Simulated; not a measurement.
Runs of the program on VOs. It takes space group P-6m2 (No. 187, hexagonal). The conventional cell has a = 2.763 Å, b = 2.763 Å, c = 4.258 Å, α = 90.00°, β = 90.00°, γ = 120.00°. Around Os (site symmetry -6m2) lie 6 V at 2.66 Å and 6 Os at 2.76 Å. V (site symmetry -6m2) has 6 Os at 2.66 Å and 6 V at 2.76 Å as nearest neighbours. The cell comes from a database or a generator and needn't be the stable form of this composition.

```csv
task,level,spin,U,cutoff (eV),smearing,gap on the mesh (eV),pressure (GPa),moment (μB)
single point,RPBE,"collinear, ferromagnetic start",-,273,gaussian 0.02 eV,none,(b),0.80
atomic charges,PBE+U,"collinear, random start","Os d U = 8 eV, V d U = 3 eV",272,methfessel-paxton 0.1 eV,none,37.5,1.56
single point,LDA,"collinear, ferromagnetic start",-,272,gaussian 0.02 eV,none,-16.0,(a)
single point,PBE,"collinear, ferromagnetic start",-,272,gaussian 0.05 eV,none,-0.8,0.77
```

Alike in all rows: potentials or basis all-electron LAPW, scalar-relativistic; cell as given; k mesh 11 × 11 × 6; basis error allowed 0.001 eV/atom.

Question: Fill in the values left out.

Answer: (a) 0.42; (b) 3.5.

Caveats: the magnetic state may not be the lowest (some runs); the pressure on the cell as given is tens of GPa (some runs); U is the effective U less J, on atomic orbitals that reach past the spheres (some runs); the U is typed as a test and isn't derived for this compound (some runs); so large a pressure means that the cell lies far from this level's equilibrium, or that cutoff or potentials fall short (some runs).

A k mesh can miss the band edges, and the runs leave out spin-orbit coupling on Os.

A gap of «none» marks a metal or a gap under the smearing width.

Cost: 4 timed runs behind this (inputs of 2 atoms) took 48 s to 7.8 min of wall time each, on 2 threads of Arm Neoverse V1. Of these: LDA single point, 48 s; PBE single point, 48 s; RPBE single point, 50 s. Launch command: `dft run input.yaml --threads 2 --pin off --max-ram 6144MiB --backend cpu --events-out ev --progress --plain --runs-dir out`. Each time covers all that its run computed. The hosts were shared, so the times are rough. The program was a development build.
